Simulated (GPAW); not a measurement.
NiAu3:

```
Au Ni
1.0
     4.02817    0.00000    0.00000
     0.00000    4.02817    0.00000
     0.00000    0.00000    4.02817
Au Ni
3 1
Direct
  0.50000 0.50000 0.00000
  0.00000 0.50000 0.50000
  0.50000 0.00000 0.50000
  0.00000 0.00000 0.00000
```

The cell comes from a database or a generator and needn't be the stable form of this composition.

- Program: GPAW 26.7.0
- Task: relaxation of cell and atoms
- Functional: PBEsol
- Dispersion: D3(BJ)
- Potentials or basis: PAW data sets generated in the run's folder for this functional
- Cutoff: 600 eV
- Basis: pw
- k mesh: 5 × 5 × 5
- Occupations: fermi-dirac, width 0.05 eV
- Spin: collinear spin, ferromagnetic start
- Starting moments: [0.0, 0.0, 0.0, 1.0] μB

At the start: pressure -12.2 GPa; volume 16.34 Å³/atom.

Where does the relaxation end?

Over 4 steps the energy falls by 46.2 meV/atom and the volume is 15.21 Å³/atom (-6.9 %); space group Pm-3m (No. 221, to 0.05 Å); moment 0.00 μB per cell.

The path:
```tsv
step	energy change (eV)	largest force (eV/Å)	pressure (GPa)	volume (Å³)
1	0.0000	0.0000	-12.24	65.36
2	-0.0612	0.0000	-10.26	64.49
3	-0.1836	0.0000	1.05	60.49
4	-0.1847	0.0000	-0.06	60.83
```

Final structure:
```
CELL_PARAMETERS angstrom
3.93286 0.00000 0.00000
0.00000 3.93286 0.00000
0.00000 0.00000 3.93286
ATOMIC_POSITIONS crystal
Au 0.50000 0.50000 0.00000
Au 0.00000 0.50000 0.50000
Au 0.50000 0.00000 0.50000
Ni 0.00000 0.00000 0.00000
```

Caveat: with this Au data set, volumes or pressures lay over 1.5 % or 2 GPa off other programs in two to four cells of ten; each step starts from the last one's moments, so a moment once lost doesn't come back; the stock nickel data set gives pressures a few GPa off other programs; the real-space grid changes only in steps as the cell moves; pairwise dispersion overbinds metals, which lowers pressure and volume.

Time and hardware: the PBEsol+D3(BJ) cell relaxation behind this (4 atoms in its input) took 3 min of wall time on one thread of Arm Neoverse V2. The host was shared, so the time is rough.
